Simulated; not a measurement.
# BaC2: energies, forces and stress near the listed structure, part 2 of 2

How do energy, forces, pressure and gap of BaC2 change under random distortions, further strains and shifts, swapped elements, other functionals? Each case is one self-consistent run.

DFT PBEsol, scalar-relativistic, plane waves, PAW. Earlier steps stand in the parts before.

**7. A random distortion, cell strained**

Against the listed cell: strain xx, yy, zz, yz, xz, xy = -2.3, -5.6, -2.8, -0.8, +1.1, -0.7 %; atoms moved by 0.06 Å root mean square, at most 0.08 Å.

Input file input.yaml:

```yaml
crystal:
  lattice:
    - [-2.1273208714, 2.0672950286, 3.4913619272]
    - [2.2054624709, -2.1226120121, 3.5722752183]
    - [2.0983666055, 2.0936577461, -3.5248995168]
  atoms:
    - { symbol: Ba, position: [0.0071480737, -0.0080299074, 0.0066597958] }
    - { symbol: C, position: [0.5783528795, 0.6017608707, -0.0032130395] }
    - { symbol: C, position: [0.4144990468, 0.4062690367, -0.0034467564] }
basis:
  ecutwfc: 420
kpoints:
  mp_grid: { grid: [10, 10, 10] }
hamiltonian:
  xc: pbesol
scf:
  occupations: { method: gaussian, width: 0.02 }
output:
  forces: true
  stress: true
  eigenvalues: true
```

Started as:

```bash
dft run input.yaml --threads 1 --pin off --max-ram 1331MiB --backend cpu --events-out ev --progress --plain --runs-dir out
```

The program printed (excerpt; [...] marks lines left out):

```text
Warning: RAYON_NUM_THREADS=1 ignored (pool sized by the plan → 1); use --threads N
[...]
Pseudopotentials: kind: paw
Pseudopotential: Ba, paw, valence charge 10, recommended cutoff 420 eV (normal), Ba.paw
Pseudopotential: C, paw, valence charge 4, recommended cutoff 420 eV (normal), C.paw
Functional definition: PBEsol
[...]
Crystal: 3 atoms, lattice volume = 63.233 Å³
Basis set: ecut = 420 eV, 1229 PW (Γ), exchange–correlation on 64×64×64 points (8 copies of the dense FFT grid, shifted against one another)
Bands: 13, of which v1, the nominal top of the filled ones, is band 9 counted from 1 (8 counted from 0)
Symmetry: 1 space group operations
Space group: P1 (ITA 1), of the structure as read, at distance tolerance 4.0e-5 Å
k-points: 504 of 1000 (time reversal used)
[...]
SCF iter   1: F=—  HF=-6355.460543 eV  |F-HF|=—  |Δ(HF+E_count)|=         —  Δρ=4.06e-3  dr2=1.20e-2  ethr=1.77e-3  ⟨swp⟩=8.2  Hψ=53020  notcnv=0
[...]
SCF iter   6: F=-6355.458509 eV  HF=-6355.458509 eV  |F-HF|=2.36e-10  |Δ(HF+E_count)|=   1.46e-8  Δρ=1.75e-6  dr2=1.67e-9  ethr=1.44e-10  ⟨swp⟩=3.5  Hψ=32198  notcnv=0
[...]
SCF converged after 6 iterations
Free energy (F): -6355.458509 eV
[...]
E sigma→0 (E₀):  -6355.458509 eV
Fermi energy:    6.168422 eV
[...]
--- Forces (eV/Å), atoms counted from 1 ---
  atom   1  Ba     0.05387661    -0.15157832     0.13268790
  atom   2  C     -0.08719994     0.14238864    -1.19778844
  atom   3  C      0.03332695     0.00917498     1.06513345
[...]
--- Stress (GPa, compression-positive) ---
        2.162368       0.432089      -0.049896
        0.432089       3.351877       0.061068
       -0.049897       0.061068      -0.254638
  P = ⅓ Tr σ = 1.7532 GPa (17.532 kbar)
--- Band table (eV; the first three rows and the last of 504) ---
  k-point 0: bands = ["-20.0612", "-6.6165", "-5.1572", "-5.1098", "-5.0577", "2.8840", "3.6404", "4.6474", "4.7095", "8.3814", "8.7388", "9.3837", "10.6787"]
[...]
```

Run time: 83 s. Hardware: 1 thread of an x86-64 CPU, shared host; peak memory 0.76 GiB.

Sizes of the forces (eV/Å): Ba1 0.21, C2 1.21, C3 1.07.

**8. A distortion that keeps the symmetry**

The change: strain xx, yy, zz, yz, xz, xy = +4.9, +4.9, +3.4, +0.0, +0.0, +0.0 %; atoms moved by 0.03 Å root mean square, at most 0.04 Å.

Input file input.yaml:

```yaml
crystal:
  lattice:
    - [-2.3120884797, 2.3120884797, 3.7590470751]
    - [2.3120884797, -2.3120884797, 3.7590470751]
    - [2.3120884797, 2.3120884797, -3.7590470751]
  atoms:
    - { symbol: Ba, position: [0.0, 0.0, 0.0] }
    - { symbol: C, position: [0.5819533272, 0.5819533272, 0.0] }
    - { symbol: C, position: [0.4180466728, 0.4180466728, 0.0] }
basis:
  ecutwfc: 420
kpoints:
  mp_grid: { grid: [10, 10, 10] }
hamiltonian:
  xc: pbesol
scf:
  occupations: { method: gaussian, width: 0.02 }
output:
  forces: true
  stress: true
  eigenvalues: true
  populations: true
```

Started as:

```bash
dft run input.yaml --threads 1 --pin off --max-ram 1331MiB --backend cpu --events-out ev --progress --plain --runs-dir out
```

The program printed (excerpt; [...] marks lines left out):

```text
Warning: RAYON_NUM_THREADS=1 ignored (pool sized by the plan → 1); use --threads N
[...]
Pseudopotentials: kind: paw
Pseudopotential: Ba, paw, valence charge 10, recommended cutoff 420 eV (normal), Ba.paw
Pseudopotential: C, paw, valence charge 4, recommended cutoff 420 eV (normal), C.paw
Functional definition: PBEsol
[...]
Crystal: 3 atoms, lattice volume = 80.380 Å³
Basis set: ecut = 420 eV, 1613 PW (Γ), exchange–correlation on 72×72×72 points (8 copies of the dense FFT grid, shifted against one another)
Bands: 13, of which v1, the nominal top of the filled ones, is band 9 counted from 1 (8 counted from 0)
Symmetry: 16 space group operations
Space group: I4/mmm (ITA 139), of the structure as read, at distance tolerance 4.3e-5 Å
k-points: 102 of 1000
[...]
SCF iter   1: F=—  HF=-6355.180824 eV  |F-HF|=—  |Δ(HF+E_count)|=         —  Δρ=4.37e-3  dr2=2.28e-2  ethr=1.77e-3  ⟨swp⟩=7.9  Hψ=10751  notcnv=0
[...]
SCF converged after 6 iterations
Free energy (F): -6355.176839 eV
[...]
E sigma→0 (E₀):  -6355.176839 eV
Fermi energy:    4.414610 eV
[...]
--- Forces (eV/Å), atoms counted from 1 ---
  atom   1  Ba     0.00000000     0.00000000     0.00000000
  atom   2  C      0.00000000    -0.00000000     2.97646183
  atom   3  C      0.00000000     0.00000000    -2.97646183
[...]
--- Stress (GPa, compression-positive) ---
       -5.365581       0.000000       0.000000
        0.000000      -5.365581      -0.000000
        0.000000       0.000000       0.740443
  P = ⅓ Tr σ = -3.3302 GPa (-33.302 kbar)
--- Band table (eV; the first three rows and the last of 102) ---
  k-point 0: bands = ["-23.0070", "-8.5276", "-8.0712", "-8.0712", "-7.9860", "1.1756", "2.0207", "2.5596", "2.5596", "6.9150", "6.9150", "7.2169", "7.7719"]
[...]
--- Löwdin populations: 3 sites ---
  site symbol       q [e]
     0     Ba      8.4008
     1      C      4.6792
     2      C      4.6792
  spilling = 0.013376 (of n_electrons = 18.000000)
```

Wall time 18 s (1 thread of an x86-64 CPU, shared host); peak memory 0.42 GiB.

Per atom:

```csv
atom,Löwdin electrons
Ba1,8.40
C2,4.68
C3,4.68
```

The Löwdin counts miss 0.24 of the 18 electrons, which the atomic orbitals do not span, so they are no charges.

**9. A change within the space group**

What differs from the listed cell: strain xx, yy, zz, yz, xz, xy = +6.0, +6.0, -3.0, +0.0, +0.0, +0.0 %; atoms moved by 0.03 Å root mean square, at most 0.04 Å.

Input file input.yaml:

```yaml
crystal:
  lattice:
    - [-2.3365916332, 2.3365916332, 3.5268756623]
    - [2.3365916332, -2.3365916332, 3.5268756623]
    - [2.3365916332, 2.3365916332, -3.5268756623]
  atoms:
    - { symbol: Ba, position: [0.0, 0.0, 0.0] }
    - { symbol: C, position: [0.5920626728, 0.5920626728, 0.0] }
    - { symbol: C, position: [0.4079373272, 0.4079373272, 0.0] }
basis:
  ecutwfc: 420
kpoints:
  mp_grid: { grid: [10, 10, 10] }
hamiltonian:
  xc: pbesol
scf:
  occupations: { method: gaussian, width: 0.02 }
output:
  forces: true
  stress: true
  eigenvalues: true
```

Started as:

```bash
dft run input.yaml --threads 1 --pin off --max-ram 1331MiB --backend cpu --events-out ev --progress --plain --runs-dir out
```

The program printed (excerpt; [...] marks lines left out):

```text
Warning: RAYON_NUM_THREADS=1 ignored (pool sized by the plan → 1); use --threads N
[...]
Pseudopotentials: kind: paw
Pseudopotential: Ba, paw, valence charge 10, recommended cutoff 420 eV (normal), Ba.paw
Pseudopotential: C, paw, valence charge 4, recommended cutoff 420 eV (normal), C.paw
Functional definition: PBEsol
[...]
Crystal: 3 atoms, lattice volume = 77.022 Å³
Basis set: ecut = 420 eV, 1499 PW (Γ), exchange–correlation on 72×72×72 points (8 copies of the dense FFT grid, shifted against one another)
Bands: 13, of which v1, the nominal top of the filled ones, is band 9 counted from 1 (8 counted from 0)
Symmetry: 16 space group operations
Space group: I4/mmm (ITA 139), of the structure as read, at distance tolerance 4.3e-5 Å
k-points: 102 of 1000
[...]
SCF iter   1: F=—  HF=-6355.249775 eV  |F-HF|=—  |Δ(HF+E_count)|=         —  Δρ=4.14e-3  dr2=1.83e-2  ethr=1.77e-3  ⟨swp⟩=8.1  Hψ=10682  notcnv=0
[...]
SCF iter   6: F=-6355.246236 eV  HF=-6355.246236 eV  |F-HF|=5.65e-9  |Δ(HF+E_count)|=   6.99e-7  Δρ=3.46e-6  dr2=5.78e-9  ethr=5.56e-10  ⟨swp⟩=6.9  Hψ=7738  notcnv=0
[...]
SCF converged after 6 iterations
Free energy (F): -6355.246236 eV
[...]
E sigma→0 (E₀):  -6355.246236 eV
Fermi energy:    4.685759 eV
[...]
--- Forces (eV/Å), atoms counted from 1 ---
  atom   1  Ba     0.00000000     0.00000000     0.00000000
  atom   2  C      0.00000000    -0.00000000    -2.37683503
  atom   3  C      0.00000000    -0.00000000     2.37683503
[...]
--- Stress (GPa, compression-positive) ---
       -4.888446       0.000000      -0.000000
        0.000000      -4.888446      -0.000000
        0.000000       0.000000      -5.589200
  P = ⅓ Tr σ = -5.1220 GPa (-51.220 kbar)
--- Band table (eV; the first three rows and the last of 102) ---
  k-point 0: bands = ["-22.3306", "-7.8452", "-7.4319", "-7.4319", "-7.3580", "1.2879", "2.2424", "3.1039", "3.1039", "6.8286", "6.8286", "7.8041", "7.9119"]
[...]
```

Wall time 14 s (1 thread of an x86-64 CPU, shared host); peak memory 0.43 GiB.

**10. All points side by side**

This closing draws on all 2 parts.

```
step                                          case  energy (meV/atom)  pressure (GPa)  largest force (eV/Å)  gap on the mesh (eV)
   2  another functional, on a distorted cell: LDA                n/a            -9.4                  3.42                  1.71
   3        random moves and strain, cell strained               +0.0            -9.2                  5.23                  1.64
   4                    a change within a subgroup              +38.8             2.4                  8.41                  1.97
   6   one element swapped, cell strained: Ba → Sr                n/a           -16.7                  8.68                  1.49
   7            a random distortion, cell strained             -159.2             1.8                  1.21                  1.11
   8          a distortion that keeps the symmetry              -65.4            -3.3                  2.98                  1.97
   9               a change within the space group              -88.5            -5.1                  2.38                  1.55
```

Energies are counted from step 3, with the smearing taken to zero. Other atoms or functionals have another zero of energy (n/a). 

In words: Among the distorted cells of the listed formula and level the largest force, 8.41 eV/Å, acts on C3 in step 4. Among the distorted cells of the listed formula and level the gap runs from 1.11 eV to 1.97 eV.

The gaps are Kohn-Sham values of a semilocal functional, not quasiparticle or optical gaps. Such gaps usually fall short of the measured ones.
